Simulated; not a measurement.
# Ta2C: one candidate structure

Where does Ta2C go from the start given, structure reported for this formula (P-3m1, No. 164)?

Program: an electronic-structure code. Level of theory: DFT PBE, scalar-relativistic, plane waves, PAW. These are calculated values, not measurements.

## Step 1: The starting structure

It takes space group P-3m1 (No. 164, trigonal). Conventional cell: a = 3.106 Å, b = 3.106 Å, c = 4.946 Å, α = 90.00°, β = 90.00°, γ = 120.00°. Around Ta (site symmetry 3m) lie 3 C at 2.18 Å. C (site symmetry -3m) is surrounded by 6 Ta at 2.18 Å.

Structure file:

```
CELL_PARAMETERS angstrom
3.10590 0.00000 0.00000
-1.55295 2.68979 0.00000
0.00000 0.00000 4.94640
ATOMIC_POSITIONS crystal
Ta 0.33333 0.66667 0.25201
Ta 0.66667 0.33333 0.74799
C 0.00000 0.00000 0.00000
```

## Step 2: Quick check of gap, pressure and forces

Input file input.yaml:

```yaml
crystal:
  lattice:
    - [3.1059007354, 0.0, 0.0]
    - [-1.5529503677, 2.6897889385, 0.0]
    - [0.0, 0.0, 4.9464]
  atoms:
    - { symbol: Ta, position: [0.3333333333, 0.6666666667, 0.25201] }
    - { symbol: Ta, position: [0.6666666667, 0.3333333333, 0.74799] }
    - { symbol: C, position: [0.0, 0.0, 0.0] }
basis:
  ecutwfc: 420
kpoints:
  mp_grid: { grid: [6, 6, 4] }
hamiltonian:
  xc: pbe
scf:
  occupations: { method: gaussian, width: 0.1 }
  lower_state_search: "off"
output:
  forces: true
  stress: true
  eigenvalues: true
```

Started as:

```sh
dft run input.yaml --threads 1 --pin off --max-ram 2560MiB --backend cpu --events-out ev --progress --plain --runs-dir out
```

Log, cut to the lines that bear on the results:

```text
Warning: RAYON_NUM_THREADS=1 ignored (pool sized by the plan → 1); use --threads N
[...]
Pseudopotentials: kind: paw
Pseudopotential: Ta, paw, valence charge 13, recommended cutoff 420 eV (normal), Ta.paw
Pseudopotential: C, paw, valence charge 4, recommended cutoff 420 eV (normal), C.paw
Functional definition: PBE
[...]
Crystal: 3 atoms, lattice volume = 41.323 Å³
Basis set: ecut = 420 eV, 809 PW (Γ), exchange–correlation on 48×48×72 points (8 copies of the dense FFT grid, shifted against one another)
Bands: 19, of which v1, the nominal top of the filled ones, is band 15 counted from 1 (14 counted from 0)
Symmetry: 12 space group operations
Space group: P-3m1 (ITA 164), of the structure as read, at distance tolerance 3.5e-5 Å
k-points: 24 of 144
[...]
SCF iter   1: F=—  HF=-20117.299418 eV  |F-HF|=—  |Δ(HF+E_count)|=         —  Δρ=8.05e-3  dr2=2.69e-2  ethr=1.77e-3  ⟨swp⟩=5.2  Hψ=2089  notcnv=0
[...]
SCF iter   6: F=-20117.292546 eV  HF=-20117.292546 eV  |F-HF|=9.64e-10  |Δ(HF+E_count)|=   7.00e-8  Δρ=5.40e-6  dr2=9.23e-9  ethr=3.33e-10  ⟨swp⟩=5.8  Hψ=2039  notcnv=0
[...]
SCF converged after 6 iterations
Free energy (F): -20117.292546 eV
[...]
E sigma→0 (E₀):  -20117.291121 eV
Entropy (-TS):   -0.002850 eV (-0.950 meV/atom)
Fermi energy:    18.565493 eV
[...]
--- Forces (eV/Å), atoms counted from 1 ---
  atom   1  Ta    -0.00000000     0.00000000     0.45235045
  atom   2  Ta    -0.00000000    -0.00000000    -0.45235045
  atom   3  C     -0.00000000     0.00000000     0.00000000
[...]
--- Stress (GPa, compression-positive) ---
        3.966463       0.000000       0.000000
       -0.000000       3.966463      -0.000000
        0.000000      -0.000000       3.637008
  P = ⅓ Tr σ = 3.8566 GPa (38.566 kbar)
--- Band table (eV; the first three rows and the last of 24) ---
  k-point 0: bands = ["-49.3082", "-49.2409", "-16.2932", "-15.6167", "-15.6167", "-15.5065", "-15.5065", "-15.4212", "5.5024", "11.6714", "14.8941", "14.8941", "15.4473", "18.5047", "19.0269", "19.0269", "19.6533", "19.6533", "20.8941"]
[...]
```

Wall time 1.3 s (1 thread of Arm Neoverse V1, shared host); peak memory 0.29 GiB.

Read-out: pressure 3.9 GPa, largest force 0.45 eV/Å, gap on this mesh none (metal). With stress or forces this large, a rough relaxation on a coarse mesh goes ahead of the careful one.

## Step 3: Rough relaxation on the coarse mesh

Changes to input.yaml since step 2:

```diff
@@ -22 +22,6 @@
   eigenvalues: true
+relax:
+  adjacent_minimum: "off"
+  f_tol: 0.04
+  max_steps: 70
+  cell: { stress_tol: 0.4 }
```

Started as:

```sh
dft run input.yaml --threads 1 --pin off --max-ram 2560MiB --backend cpu --events-out ev --progress --plain --runs-dir out
```

Log:

```text
Warning: RAYON_NUM_THREADS=1 ignored (pool sized by the plan → 1); use --threads N
Engine: dft, aarch64-unknown-linux-gnu
[... 4 set-up lines as earlier in the session ...]
  parameter kappa = 0.804
  parameter beta = 0.06672455060314922
  exchange = pbe_x(kappa = kappa, mu = beta*pi^2/3)
  correlation = pbe_c(beta = beta)
Crystal: 3 atoms, lattice volume = 41.323 Å³
Basis set: ecut = 420 eV, 809 PW (Γ), exchange–correlation on 48×48×72 points (8 copies of the dense FFT grid, shifted against one another)
Bands: 19, of which v1, the nominal top of the filled ones, is band 15 counted from 1 (14 counted from 0)
[... 2 set-up lines as earlier in the session ...]
k-points: 24 of 144
Non-local potential: Ta, projectors of the file, l = 0: 3, l = 1: 2, l = 2: 2, l = 3: 1
Non-local potential: C, projectors of the file, l = 0: 2, l = 1: 2, l = 2: 1
PAW form: soft (Blöchl's): semilocal exchange-correlation on the pseudo side does not see the compensation charge
PAW one-centre angular grid: Ta, 590 points (default); XC on 64 Gauss nodes
PAW one-centre angular grid: C, 110 points (default); XC on 64 Gauss nodes
Initial density: superposition of atomic densities (neutral atoms: chi_scale 0, normalization atom), corrected by the library's trained network
Initial wavefunctions: pseudopotential atomic-orbital guess
Functional: x = pbe(κ = 0.804, μ = 0.2195149727645171), c = pbe(β = 0.06672455060314922)
SCF iter   1: F=—  HF=-20117.299418 eV  |F-HF|=—  |Δ(HF+E_count)|=         —  Δρ=8.05e-3  dr2=2.69e-2  ethr=1.77e-3  ⟨swp⟩=5.2  Hψ=2089  notcnv=0
preconditioner: auto → Kerker (q_TF=auto, 2.586 Å⁻¹)  [metal: Δε(μ)=0.094 eV  Ē_g=7.216 eV  σ=0.100 eV  W_gap=0.48  n_scr=10 (ndim 8)  ℏωp=21.6 eV  f_vac=0.000  D(μ)=0.65/eV (n_scr^D=2)]
SCF iter   2: F=—  HF=-20117.293622 eV  |F-HF|=—  |Δ(HF+E_count)|=   5.80e-3  Δρ=3.70e-3  dr2=4.80e-3  ethr=8.96e-5  ⟨swp⟩=1.2  Hψ=654  notcnv=0
SCF iter   3: F=—  HF=-20117.292722 eV  |F-HF|=—  |Δ(HF+E_count)|=   8.99e-4  Δρ=1.28e-3  dr2=7.37e-4  ethr=1.60e-5  ⟨swp⟩=2.0  Hψ=502  notcnv=0
SCF iter   4: F=—  HF=-20117.292553 eV  |F-HF|=—  |Δ(HF+E_count)|=   1.70e-4  Δρ=1.53e-4  dr2=9.83e-6  ethr=2.46e-6  ⟨swp⟩=2.0  Hψ=541  notcnv=0
SCF iter   5: F=—  HF=-20117.292546 eV  |F-HF|=—  |Δ(HF+E_count)|=   6.65e-6  Δρ=3.37e-5  dr2=4.25e-7  ethr=3.28e-8  ⟨swp⟩=2.0  Hψ=622  notcnv=0
SCF iter   6: F=-20117.292546 eV  HF=-20117.292546 eV  |F-HF|=9.64e-10  |Δ(HF+E_count)|=   7.00e-8  Δρ=5.40e-6  dr2=9.23e-9  ethr=3.33e-10  ⟨swp⟩=5.8  Hψ=2039  notcnv=0
SCF 1 converged in 6 iterations: F = -20117.292546 eV  dr2 = 9.23e-9
relax step   1: F+E_penalty+E_count = -20117.29254607 eV  Δ(F+E_penalty+E_count) = +0.000e0 eV  max|allowed force component| = 4.524e-1 eV/Å  Δτ_max = 0.0000 Å  P = +3.857 GPa  Ω = 41.323 Å³  (6 SCF iters, dr2 threshold 1.00e-7 eV, accepted)
Crystal: 3 atoms, lattice volume = 41.765 Å³
Initial density: handed on by an earlier stage of this run
Initial wavefunctions: those handed on with the density
iter 1 solved again at ethr=1.02e-4 eV; its pass at ethr=3.10e-3 eV (dr2=3.05e-2 eV) is discarded
SCF iter   1: F=—  HF=-20117.300234 eV  |F-HF|=—  |Δ(HF+E_count)|=         —  Δρ=5.87e-3  dr2=3.07e-2  ethr=1.02e-4  ⟨swp⟩=1.2  Hψ=2723  notcnv=0
preconditioner: auto → Kerker (q_TF=auto, 2.582 Å⁻¹)  [metal: Δε(μ)=0.036 eV  Ē_g=7.033 eV  σ=0.100 eV  W_gap=0.20  n_scr=10 (ndim 8)  ℏωp=21.5 eV  f_vac=0.000  D(μ)=0.49/eV (n_scr^D=2)]
SCF iter   2: F=—  HF=-20117.295219 eV  |F-HF|=—  |Δ(HF+E_count)|=   5.01e-3  Δρ=2.12e-3  dr2=5.65e-3  ethr=1.02e-4  ⟨swp⟩=2.0  Hψ=556  notcnv=0
SCF iter   3: F=—  HF=-20117.294156 eV  |F-HF|=—  |Δ(HF+E_count)|=   1.06e-3  Δρ=7.80e-4  dr2=7.97e-4  ethr=1.88e-5  ⟨swp⟩=2.0  Hψ=544  notcnv=0
SCF iter   4: F=—  HF=-20117.293925 eV  |F-HF|=—  |Δ(HF+E_count)|=   2.31e-4  Δρ=1.29e-4  dr2=1.02e-5  ethr=2.66e-6  ⟨swp⟩=2.0  Hψ=617  notcnv=0
SCF iter   5: F=—  HF=-20117.293919 eV  |F-HF|=—  |Δ(HF+E_count)|=   6.36e-6  Δρ=3.24e-5  dr2=4.74e-7  ethr=3.39e-8  ⟨swp⟩=2.0  Hψ=634  notcnv=0
SCF iter   6: F=-20117.293919 eV  HF=-20117.293919 eV  |F-HF|=5.30e-9  |Δ(HF+E_count)|=   9.75e-8  Δρ=5.40e-6  dr2=1.33e-8  ethr=1.00e-9  ⟨swp⟩=5.9  Hψ=1975  notcnv=0
SCF 2 converged in 6 iterations: F = -20117.293919 eV  dr2 = 1.33e-8
relax step   2: F+E_penalty+E_count = -20117.29391897 eV  Δ(F+E_penalty+E_count) = -1.373e-3 eV  max|allowed force component| = 4.668e-1 eV/Å  Δτ_max = 0.0257 Å  P = -0.621 GPa  Ω = 41.765 Å³  energy of the carried Pulay correction = -5.156e-4 eV  (6 SCF iters, dr2 threshold 3.00e-7 eV, accepted)
Crystal: 3 atoms, lattice volume = 41.925 Å³
Basis set: ecut = 420 eV, 833 PW (Γ), exchange–correlation on 48×48×72 points (8 copies of the dense FFT grid, shifted against one another)
iter 1 solved again at ethr=2.01e-5 eV; its pass at ethr=3.10e-3 eV (dr2=6.02e-3 eV) is discarded
SCF iter   1: F=—  HF=-20117.302909 eV  |F-HF|=—  |Δ(HF+E_count)|=         —  Δρ=2.50e-3  dr2=5.85e-3  ethr=2.01e-5  ⟨swp⟩=1.5  Hψ=2779  notcnv=0
preconditioner: auto → Kerker (q_TF=auto, 2.580 Å⁻¹)  [metal: Δε(μ)=0.076 eV  Ē_g=7.091 eV  σ=0.100 eV  W_gap=0.38  n_scr=10 (ndim 8)  ℏωp=21.5 eV  f_vac=0.000  D(μ)=0.56/eV (n_scr^D=2)]
SCF iter   2: F=—  HF=-20117.302078 eV  |F-HF|=—  |Δ(HF+E_count)|=   8.31e-4  Δρ=1.14e-3  dr2=1.46e-3  ethr=1.95e-5  ⟨swp⟩=2.0  Hψ=507  notcnv=0
SCF iter   3: F=—  HF=-20117.301776 eV  |F-HF|=—  |Δ(HF+E_count)|=   3.02e-4  Δρ=3.77e-4  dr2=2.16e-4  ethr=4.86e-6  ⟨swp⟩=2.1  Hψ=549  notcnv=0
SCF iter   4: F=—  HF=-20117.301719 eV  |F-HF|=—  |Δ(HF+E_count)|=   5.71e-5  Δρ=9.76e-5  dr2=3.35e-6  ethr=7.21e-7  ⟨swp⟩=2.0  Hψ=593  notcnv=0
SCF iter   5: F=-20117.301718 eV  HF=-20117.301718 eV  |F-HF|=1.57e-7  |Δ(HF+E_count)|=   9.79e-7  Δρ=2.12e-5  dr2=2.28e-7  ethr=1.00e-9  ⟨swp⟩=6.9  Hψ=2281  notcnv=0
SCF 3 converged in 5 iterations: F = -20117.301718 eV  dr2 = 2.28e-7
relax step   3: F+E_penalty+E_count = -20117.30171798 eV  Δ(F+E_penalty+E_count) = -7.799e-3 eV  max|allowed force component| = 8.801e-3 eV/Å  Δτ_max = 0.0158 Å  P = -0.877 GPa  Ω = 41.925 Å³  energy of the carried Pulay correction = -7.009e-4 eV  (5 SCF iters, dr2 threshold 3.00e-7 eV, accepted)
Crystal: 3 atoms, lattice volume = 41.770 Å³
iter 1 solved again at ethr=2.52e-7 eV; its pass at ethr=3.10e-3 eV (dr2=7.56e-5 eV) is discarded
SCF iter   1: F=—  HF=-20117.302486 eV  |F-HF|=—  |Δ(HF+E_count)|=         —  Δρ=4.27e-4  dr2=7.46e-5  ethr=2.52e-7  ⟨swp⟩=2.3  Hψ=2774  notcnv=0
preconditioner: auto → Kerker (q_TF=auto, 2.582 Å⁻¹)  [metal: Δε(μ)=0.054 eV  Ē_g=7.097 eV  σ=0.100 eV  W_gap=0.29  n_scr=10 (ndim 8)  ℏωp=21.5 eV  f_vac=0.000  D(μ)=0.57/eV (n_scr^D=2)]
SCF iter   2: F=—  HF=-20117.302471 eV  |F-HF|=—  |Δ(HF+E_count)|=   1.52e-5  Δρ=1.86e-4  dr2=1.22e-5  ethr=2.49e-7  ⟨swp⟩=2.0  Hψ=560  notcnv=0
SCF iter   3: F=—  HF=-20117.302469 eV  |F-HF|=—  |Δ(HF+E_count)|=   2.39e-6  Δρ=5.76e-5  dr2=1.47e-6  ethr=4.06e-8  ⟨swp⟩=2.0  Hψ=566  notcnv=0
SCF iter   4: F=-20117.302468 eV  HF=-20117.302468 eV  |F-HF|=2.95e-8  |Δ(HF+E_count)|=   3.43e-7  Δρ=8.80e-6  dr2=4.99e-8  ethr=1.00e-9  ⟨swp⟩=5.7  Hψ=1972  notcnv=0
SCF 4 converged in 4 iterations: F = -20117.302468 eV  dr2 = 4.99e-8
relax step   4: F+E_penalty+E_count = -20117.30246840 eV  Δ(F+E_penalty+E_count) = -7.504e-4 eV  max|allowed force component| = 1.848e-3 eV/Å  Δτ_max = 0.0014 Å  P = +0.078 GPa  Ω = 41.770 Å³  energy of the carried Pulay correction = -5.210e-4 eV  (4 SCF iters, dr2 threshold 3.00e-7 eV, accepted)
Initial wavefunctions: pseudopotential atomic-orbital guess (no wavefunctions were taken with the density)
iter 1 solved again at ethr=1.38e-7 eV; its pass at ethr=3.10e-3 eV (dr2=4.14e-5 eV) is discarded
SCF iter   1: F=—  HF=-20117.303039 eV  |F-HF|=—  |Δ(HF+E_count)|=         —  Δρ=1.42e-4  dr2=2.89e-7  ethr=1.38e-7  ⟨swp⟩=3.3  Hψ=3150  notcnv=0
preconditioner: auto → Kerker (q_TF=auto, 2.582 Å⁻¹)  [metal: Δε(μ)=0.053 eV  Ē_g=7.095 eV  σ=0.100 eV  W_gap=0.28  n_scr=10 (ndim 8)  ℏωp=21.5 eV  f_vac=0.000  D(μ)=0.56/eV (n_scr^D=2)]
SCF iter   2: F=—  HF=-20117.303053 eV  |F-HF|=—  |Δ(HF+E_count)|=   1.44e-5  Δρ=7.23e-5  dr2=8.47e-8  ethr=9.64e-10  ⟨swp⟩=2.0  Hψ=621  notcnv=0
SCF iter   3: F=-20117.303058 eV  HF=-20117.303058 eV  |F-HF|=5.31e-10  |Δ(HF+E_count)|=   4.05e-6  Δρ=2.06e-6  dr2=1.74e-9  ethr=6.40e-12  ⟨swp⟩=4.3  Hψ=2106  notcnv=0
SCF 5 converged in 3 iterations: F = -20117.303058 eV  dr2 = 1.74e-9
relax step   5: F+E_penalty+E_count = -20117.30305752 eV  Δ(F+E_penalty+E_count) = -5.891e-4 eV  max|allowed force component| = 2.153e-3 eV/Å  Δτ_max = 0.0000 Å  P = +0.096 GPa  Ω = 41.770 Å³  stress off target by 1.67e-1 GPa  SCF on the basis re-selected at this cell (its energy is not comparable with the rows above)  (3 SCF iters)
basis re-selected at this cell: Δ(F+E_penalty+E_count) = -5.891e-4 eV, ΔP = +0.018 GPa vs the last step (what re-selecting the basis moved, of the pressure what is left beyond the Pulay correction that the steps carried, after the strain that the cell walked since its last selection, with what the two solves' SCF thresholds leave and, on support functions, any second-order correction that the steps lacked; it is no measure of the basis error at this ecutwfc). This SCF's stress stands 1.67e-1 GPa from its target on what of the cell is left free (relax.cell.stress_tol is 4.00e-1 GPa) and its largest allowed force component is 2.15e-3 eV/Å (relax.f_tol is 4.00e-2 eV/Å): within both
SCF converged after 3 iterations
Free energy (F): -20117.303058 eV
Harris-Foulkes:  -20117.303058 eV  (|F-HF|=5.31e-10)
Internal energy: -20117.300240 eV  (E = F + TS)
E sigma→0 (E₀):  -20117.301649 eV
Entropy (-TS):   -0.002818 eV (-0.939 meV/atom)
Fermi energy:    18.366771 eV
--- Per-component energies (eV) ---
  E_band       = -197.315654
  E_kinetic    = 820.381198
  E_local      = -1193.267629  (includes V_loc(G=0)·N_el)
  E_nonlocal   = 54.592054
  E_hartree    = 411.324243
  E_xc         = -486.095407
  E_vxc        = -469.121129  (∫ρ·V_xc dr)
  E_paw        = -16892.182480  (= ΣΔE_a)
  E_vpaw       = -232.549222  (= ΣTr[D̂ρ^β])
  E_aug_tail   = 0.000293  (compensation charges beyond the density's cutoff)
  E_ewald      = -2832.052513
  E_smearing   = -0.002818  (= −TS)
  E_closure    = -0.000000  (closes the sum)
  Σ components = -20117.303058   (vs F -20117.303058, Δ=0.00e0)
--- Forces (eV/Å), atoms counted from 1 ---
  atom   1  Ta     0.00000000     0.00000000    -0.00215275
  atom   2  Ta     0.00000000    -0.00000000     0.00215275
  atom   3  C      0.00000000     0.00000000     0.00000000
  max |Σ_I F_I| component: 1.85e-17 eV/Å
--- Stress (GPa, compression-positive) ---
        0.060045       0.000000       0.000000
       -0.000000       0.060045      -0.000000
        0.000000      -0.000000       0.166641
  P = ⅓ Tr σ = 0.0956 GPa (0.956 kbar)
--- Band table (eV; the first three rows and the last of 24) ---
  k-point 0: bands = ["-49.5593", "-49.4946", "-16.5143", "-15.8689", "-15.8689", "-15.7604", "-15.7604", "-15.6736", "5.3620", "11.5532", "14.8022", "14.8022", "15.1917", "18.3202", "18.8159", "18.8159", "19.4279", "19.4279", "20.5851"]
  k-point 1: bands = ["-49.5499", "-49.5041", "-16.3980", "-15.8536", "-15.8536", "-15.8037", "-15.7759", "-15.7759", "5.5869", "11.1326", "14.6693", "14.6693", "15.6113", "17.7103", "18.3731", "18.3731", "20.0620", "20.0620", "21.3293"]
  k-point 2: bands = ["-49.5296", "-49.5245", "-16.1227", "-16.0928", "-15.8236", "-15.8236", "-15.8059", "-15.8059", "5.8402", "10.7029", "14.5534", "14.5534", "16.4529", "16.7773", "18.0436", "18.0436", "21.2384", "21.2384", "21.7055"]
  k-point 23: bands = ["-49.4886", "-49.4886", "-16.3519", "-16.3519", "-16.2304", "-16.2103", "-15.8253", "-15.8253", "7.3017", "12.6325", "12.6325", "14.1811", "16.7225", "17.1311", "17.1311", "19.6369", "20.7028", "20.7028", "23.2729"]
--- Relaxed structure (4 steps of the walk, 4 accepted, 1 SCFs on fresh bases) ---
  F+E_penalty+E_count = -20117.30305752 eV   max|allowed force component| = 2.153e-3 eV/Å   (the final SCF, on the basis selected at the relaxed cell)
  cell:  # Å, volume = 41.7695 Å³
    - [3.1188876605942877, 5.540245604876022e-33, 1.5123829812725e-18]
    - [-1.5594438302971438, 2.701035945624471, -7.5619149063625e-19]
    - [2.4085931315470087e-18, -7.807207472743441e-34, 4.958259280810435]
  atoms:
    - { symbol: Ta, position: [0.3333333333333333, 0.6666666666666666, 0.25427514689674513] }
    - { symbol: Ta, position: [0.6666666666666666, 0.3333333333333333, 0.745724853103255] }
    - { symbol: C, position: [1.9889312966205512e-36, 3.9778625932411024e-36, 2.3380282979901975e-19] }
```

Run time: 7.2 s. Hardware: 1 thread of Arm Neoverse V1, shared host; peak memory 0.3 GiB.

The steps of the relaxation:

```
step  energy from step 1 (eV/cell)  largest force component (eV/Å)  pressure (GPa)  volume (Å³)
   1                        0.0000                          0.4523            3.86        41.32
   2                       -0.0014                          0.4668           -0.62        41.76
   3                       -0.0092                          0.0088           -0.88        41.92
   4                       -0.0099                          0.0018            0.08        41.77
   5                       -0.0105                          0.0022            0.10        41.77
```

Step 1 is the start. Step 5 repeats the geometry before it on a plane-wave basis chosen anew for that cell, so its energy need not be comparable with the rows above.

|  | before | after | change |
| --- | --- | --- | --- |
| a (Å) | 3.106 | 3.119 | +0.4 % |
| b (Å) | 3.106 | 3.119 | +0.4 % |
| c (Å) | 4.946 | 4.958 | +0.2 % |
| volume (Å³/atom) | 13.77 | 13.92 | +1.1 % |
| shortest distance (Å) | 2.184 | 2.198 | +0.7 % |
| space group (0.01 Å) | P-3m1 | P-3m1 | same |

The run keeps the 12 symmetry operations of the start, so it could not have lowered the symmetry.

[end of part 1 of 2]
